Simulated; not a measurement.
# ClF₃MoS: one molecule under many settings, part 2 of 2

Gaussian basis; the settings change from run to run. Earlier steps stand in the parts before.

**6. B2PLYP/def2-TZVP**

Options: charge -1, multiplicity 2, atoms shaken by 0.03 Å, density fitting with def2-universal-jkfit, relativity set to none.

The input, in.yaml:

```yaml
crystal:
  periodic: [false, false, false]
  atoms:
    - {symbol: F, position_ang: [-1.310000, 0.759685, -0.974956]}
    - {symbol: Mo, position_ang: [-0.041837, -0.064632, -0.018463]}
    - {symbol: F, position_ang: [-1.039345, -1.555509, -0.193543]}
    - {symbol: F, position_ang: [0.658285, -0.829475, 1.466324]}
    - {symbol: S, position_ang: [1.516589, -0.202371, -1.340736]}
    - {symbol: Cl, position_ang: [0.296502, 1.951146, 0.971397]}
basis:
  gaussian: {orbitals: def2-TZVP, fitting: {mean_field: def2-universal-jkfit}}
total_charge: -1
magnetization: {spin_polarized: true, initial_magnetization: 1}
hamiltonian: {xc: {name: B2PLYP}, pseudopotentials: {relativity: none}}
output: {forces: true}
```

On the command line:

```sh
$ dft run in.yaml --threads 4 --pin off --events-out ev --progress --plain --max-ram 10444MiB
```

Log:

```text
Functional definition: B2PLYP
  name "B2PLYP"
  cite "Grimme, J. Chem. Phys. 124, 034108 (2006) doi:10.1063/1.2148954"
  cite "Becke, Phys. Rev. A 38, 3098 (1988) doi:10.1103/PhysRevA.38.3098"
  cite "Lee, Yang & Parr, Phys. Rev. B 37, 785 (1988) doi:10.1103/PhysRevB.37.785"
  parameter a = 0.53
  parameter c = 0.27
  exchange = (1 - a)*b88_x + a*exact_x
  correlation = (1 - c)*lyp_c + c*(mp2_os + mp2_ss)
742 factors; integrals over basis functions are off by at most 1.6e0 eV
mean field evaluation 1: about -33341.5773 eV, gradient 4.0e1 eV
mean field evaluation 2: about -33341.5776 eV, gradient 4.0e1 eV
mean field evaluation 4: about -33347.5361 eV, gradient 1.5e1 eV
mean field evaluation 8: about -33348.2593 eV, gradient 4.6e-1 eV
mean field evaluation 16: about -33348.7895 eV, gradient 6.8e-2 eV
mean field evaluation 32: about -33348.7832 eV, gradient 6.7e-1 eV
mean field -33348.78965358 eV, -1225.5454151475 hartree, gradient 2.7e-6 eV, S^2 0.765725; 5 other end points of the search recorded, 0 dependent functions left out
13 core orbitals not correlated: weight in the atoms' cores, before any rotation towards them, 1.000 or more for the frozen orbitals, at most 0.000 for the correlated occupied ones
reference -33348.78984207 eV, -1225.5454220743 hartree; 25, 24 occupied and 169, 170 virtual orbitals, 742 factors
second order -52.89292314 eV of doubles, -0.00000000 eV of singles
the calculation of the forces begins
Total energy: -33363.07093131 eV, -1226.0702424241 hartree
Atom 0 at    -1.310000     0.759685    -0.974956 Å, force    -3.742033     1.859699    -2.183363 eV/Å
Atom 1 at    -0.041837    -0.064632    -0.018463 Å, force     2.908856     1.571849    -0.278392 eV/Å
Atom 2 at    -1.039345    -1.555509    -0.193543 Å, force    -2.384329    -3.058761    -0.076511 eV/Å
Atom 3 at     0.658285    -0.829475     1.466324 Å, force     0.945652    -1.767269     3.403386 eV/Å
Atom 4 at     1.516589    -0.202371    -1.340736 Å, force     2.193125    -0.265369    -1.931397 eV/Å
Atom 5 at     0.296502     1.951146     0.971397 Å, force     0.078730     1.659852     1.066276 eV/Å
Dipole moment:    -0.012285    -0.099682    -0.087490 e Å
```

It took 27 s on 4 threads of Intel Xeon Platinum 8488C, shared host; peak memory 1 GiB.

Largest force 4.715 eV/Å, ⟨S²⟩ 0.766.

**7. wB97/def2-TZVPP**

Options: multiplicity 3, coordinates scaled by 0.92, relativity set to none.

The input, in.yaml:

```yaml
crystal:
  periodic: [false, false, false]
  atoms:
    - {symbol: F, position_ang: [-1.259788, 0.683170, -0.890809]}
    - {symbol: Mo, position_ang: [-0.013630, -0.058133, -0.022247]}
    - {symbol: F, position_ang: [-0.956864, -1.456523, -0.164811]}
    - {symbol: F, position_ang: [0.589534, -0.795122, 1.374135]}
    - {symbol: S, position_ang: [1.405298, -0.197041, -1.271471]}
    - {symbol: Cl, position_ang: [0.274091, 1.764861, 0.932698]}
basis:
  gaussian: {orbitals: def2-TZVPP}
magnetization: {spin_polarized: true, initial_magnetization: 2}
hamiltonian: {xc: {name: wB97}, pseudopotentials: {relativity: none}}
output: {forces: true}
```

The command is unchanged.

Log:

```text
Functional definition: wB97
  name "wB97"
  cite "Chai & Head-Gordon, J. Chem. Phys. 128, 084106 (2008) doi:10.1063/1.2834918"
  cite "Becke, J. Chem. Phys. 107, 8554 (1997) doi:10.1063/1.475007"
  parameter omega = 0.4/bohr
  parameter cx1 = 1.13116
  parameter cx2 = -2.74915
  parameter cx3 = 12.0900
  parameter cx4 = -5.71642
  parameter css1 = -2.55352
  parameter css2 = 11.8926
  parameter css3 = -26.9452
  parameter css4 = 17.0927
  parameter cos1 = 3.99051
  parameter cos2 = -17.0066
  parameter cos3 = 1.07292
  parameter cos4 = 8.88211
  # The coefficients of nought are those of the uniform gas.
  exchange = spin_sum(e_x_unif_sr(omega)*poly(b97_u_x, 1, cx1, cx2, cx3, cx4)) + exact_x_lr(omega)
  correlation = spin_sum(e_c_pw_same_spin*poly(b97_u_same, 1, css1, css2, css3, css4))
      + integral(e_c_pw_opposite_spin*poly(b97_u_opposite, 1, cos1, cos2, cos3, cos4))
1345 factors; their error is unknown
346 factors; integrals over basis functions are off by at most 1.9e-5 eV
mean field evaluation 1: about -33361.1353 eV, gradient 4.1e1 eV
mean field evaluation 2: about -33357.8503 eV, gradient 5.7e1 eV
mean field evaluation 4: about -33366.1562 eV, gradient 2.4e0 eV
mean field evaluation 8: about -33366.2162 eV, gradient 2.1e-1 eV
mean field evaluation 16: about -33366.2088 eV, gradient 1.9e-2 eV
mean field evaluation 32: about -33366.2088 eV, gradient 2.9e-4 eV
mean field evaluation 64: about -33366.1612 eV, gradient 2.2e-1 eV
mean field -33366.20882183 eV, -1226.1855577737 hartree, gradient 5.9e-6 eV, S^2 2.013275; 6 other end points of the search recorded, 0 dependent functions left out
the calculation of the forces begins
reference -33366.20880568 eV, -1226.1855571801 hartree; 38, 36 occupied and 195, 197 virtual orbitals, 1345 factors
Total energy: -33366.20880568 eV, -1226.1855571801 hartree
Atom 0 at    -1.259788     0.683170    -0.890809 Å, force    -7.455436     3.947871    -4.564286 eV/Å
Atom 1 at    -0.013630    -0.058133    -0.022247 Å, force    -2.494579     2.828830     3.883178 eV/Å
Atom 2 at    -0.956864    -1.456523    -0.164811 Å, force    -4.788641    -6.861089    -0.568100 eV/Å
Atom 3 at     0.589534    -0.795122     1.374135 Å, force     2.867119    -4.303815     8.078212 eV/Å
Atom 4 at     1.405298    -0.197041    -1.271471 Å, force    10.902353    -0.804102    -9.426645 eV/Å
Atom 5 at     0.274091     1.764861     0.932698 Å, force     0.969183     5.192304     2.597641 eV/Å
Dipole moment:     0.377715     0.025272    -0.291910 e Å
```

It took 48 s on 4 threads of Intel Xeon Platinum 8488C, shared host; peak memory 1.1 GiB.

Largest force 14.435 eV/Å, dipole 2.30 D, ⟨S²⟩ 2.013.

**8. wPBEh/def2-TZVPP**

This run has unrestricted orbitals.

The input, in.yaml:

```yaml
crystal:
  periodic: [false, false, false]
  atoms:
    - {symbol: F, position_ang: [-1.369335, 0.742577, -0.968270]}
    - {symbol: Mo, position_ang: [-0.014815, -0.063188, -0.024182]}
    - {symbol: F, position_ang: [-1.040069, -1.583177, -0.179142]}
    - {symbol: F, position_ang: [0.640798, -0.864263, 1.493625]}
    - {symbol: S, position_ang: [1.527497, -0.214175, -1.382034]}
    - {symbol: Cl, position_ang: [0.297925, 1.918327, 1.013802]}
basis:
  gaussian: {orbitals: def2-TZVPP}
magnetization: {spin_polarized: true, initial_magnetization: 0}
hamiltonian: {xc: {name: wPBEh}}
```

Same command.

Log:

```text
Functional definition: wPBEh
  name "wPBEh"
  cite "Heyd, Scuseria & Ernzerhof, J. Chem. Phys. 118, 8207 (2003) doi:10.1063/1.1564060"
  cite "Krukau, Vydrov, Izmaylov & Scuseria, J. Chem. Phys. 125, 224106 (2006) doi:10.1063/1.2404663"
  cite "Heyd & Scuseria, J. Chem. Phys. 120, 7274 (2004) doi:10.1063/1.1668634"
  cite "Ernzerhof & Perdew, J. Chem. Phys. 109, 3313 (1998) doi:10.1063/1.476928"
  cite "Perdew, Burke & Ernzerhof, Phys. Rev. Lett. 77, 3865 (1996) doi:10.1103/PhysRevLett.77.3865"
  parent pbe
  parameter a = 0.25
  parameter omega = 0.11/bohr
  exchange = wpbe_x - a*pbe_x_sr(omega) + a*exact_x_sr(omega)
  correlation = pbe_c
1477 factors; their error is unknown
86 factors; integrals over basis functions are off by at most 1.4e-6 eV
mean field evaluation 1: about -33353.5959 eV, gradient 4.8e1 eV
mean field evaluation 2: about -33268.6384 eV, gradient 1.7e2 eV
mean field evaluation 4: about -33357.4810 eV, gradient 2.6e1 eV
mean field evaluation 8: about -33360.6041 eV, gradient 1.9e-1 eV
mean field evaluation 16: about -33360.7493 eV, gradient 4.5e-4 eV
mean field -33360.74932521 eV, -1225.9849249734 hartree, gradient 3.1e-5 eV, S^2 0.000000; 0 other end points of the search recorded, 0 dependent functions left out
reference -33360.74938780 eV, -1225.9849272735 hartree; 37, 37 occupied and 196, 196 virtual orbitals, 1477 factors
Total energy: -33360.74938780 eV, -1225.9849272735 hartree
```

It took 7.5 s on 4 threads of Intel Xeon Platinum 8488C, shared host; peak memory 1 GiB.

⟨S²⟩ 0.000.

**9. revPBE0/def2-TZVPP**

Set apart from the defaults: a point charge of 2.00 e beside it, D3(BJ) with three-body dispersion.

in.yaml: that of step 8 with these lines changed.

```diff
@@ -10,4 +10,4 @@
 basis:
-  gaussian: {orbitals: def2-TZVPP}
-magnetization: {spin_polarized: true, initial_magnetization: 0}
-hamiltonian: {xc: {name: wPBEh}}
+  gaussian: {orbitals: def2-TZVPP, point_charges: [{charge: 2.00, position_ang: [4.729, 0.935, 0.938]}]}
+hamiltonian: {xc: {name: revPBE0}, dispersion: d3bjatm}
+output: {forces: true}
```

Launched as before.

Log:

```text
Functional definition: revPBE0
  name "revPBE0"
  cite "Zhang & Yang, Phys. Rev. Lett. 80, 890 (1998) doi:10.1103/PhysRevLett.80.890"
  cite "Adamo & Barone, J. Chem. Phys. 110, 6158 (1999) doi:10.1063/1.478522"
  cite "Perdew, Burke & Ernzerhof, Phys. Rev. Lett. 77, 3865 (1996) doi:10.1103/PhysRevLett.77.3865"
  parameter a = 0.25
  parameter kappa = 1.245
  parameter beta = 0.06672455060314922
  exchange = (1 - a)*pbe_x(kappa = kappa, mu = beta*pi^2/3) + a*exact_x
  correlation = pbe_c(beta = beta)
1477 factors; their error is unknown
mean field evaluation 1: about -33358.6941 eV, gradient 7.2e1 eV
mean field evaluation 2: about -33244.4026 eV, gradient 2.7e2 eV
mean field evaluation 4: about -33365.2462 eV, gradient 3.0e1 eV
mean field evaluation 8: about -33367.2458 eV, gradient 2.6e-1 eV
mean field evaluation 16: about -33367.3892 eV, gradient 4.0e-3 eV
mean field -33367.38916746 eV, -1226.2289346754 hartree, gradient 2.5e-5 eV, S^2 0.000000; 0 other end points of the search recorded, 0 dependent functions left out
the calculation of the forces begins
reference -33367.38923371 eV, -1226.2289371100 hartree; 37, 37 occupied and 196, 196 virtual orbitals, 1477 factors
Total energy: -33367.82619658 eV, -1226.2449951993 hartree
Atom 0 at    -1.369335     0.742577    -0.968270 Å, force     0.736300    -0.252591     0.452197 eV/Å
Atom 1 at    -0.014815    -0.063188    -0.024182 Å, force    -2.359319    -0.627871    -0.300060 eV/Å
Atom 2 at    -1.040069    -1.583177    -0.179142 Å, force     0.578569     0.671917     0.090871 eV/Å
Atom 3 at     0.640798    -0.864263     1.493625 Å, force     0.301326     0.092431     0.175555 eV/Å
Atom 4 at     1.527497    -0.214175    -1.382034 Å, force     0.911192    -0.021981    -0.525969 eV/Å
Atom 5 at     0.297925     1.918327     1.013802 Å, force     0.221440     0.214432     0.184457 eV/Å
Dipole moment:    -0.508337    -0.036665    -0.257418 e Å
```

Wall time 4.1 s (4 threads of Intel Xeon Platinum 8488C, shared host); peak memory 0.76 GiB.

Largest force 2.460 eV/Å, dipole 2.74 D.

**10. All runs side by side**

```csv
level,charge,multiplicity,geometry,functions,energy (eV),time
r2SCANh/def2-TZVPD,0,1,relaxed,252,-33370.395,22 s
BLYP/def2-mTZVP,0,1,relaxed,134,-33374.034,3.2 s
wB97M-V/def2-SVP,0,1,"relaxed, point charge",109,-33349.970,9 s
wB97X/def2-TZVPP,1,2,relaxed,233,-33360.843,93 s
B2PLYP/def2-TZVP,-1,2,shaken,207,-33363.071,27 s
wB97/def2-TZVPP,0,3,scaled,233,-33366.209,48 s
wPBEh/def2-TZVPP,0,1,relaxed,233,-33360.749,7.5 s
revPBE0/def2-TZVPP,0,1,"relaxed, point charge",233,-33367.826,4.1 s
```

**11. Results**

The summary covers parts 1 to 2.

| quantity | value |
| --- | --- |
| runs | 8 |
| quickest | BLYP/def2-mTZVP, 3.2 s |
| slowest | wB97X/def2-TZVPP, 93 s |
| spread of total energies, same state and geometry | 13.3 eV |

wB97X/def2-TZVPP took 29 times as long as BLYP/def2-mTZVP. The jobs differ in tasks and options as well as level. The totals spread over 13 eV; they can't be compared across methods or bases. At the PBE0-D4/def2-TZVP geometry and in the same state, runs without warnings or point charges leave forces up to 0.30 eV/Å (r2SCANh/def2-TZVPD).
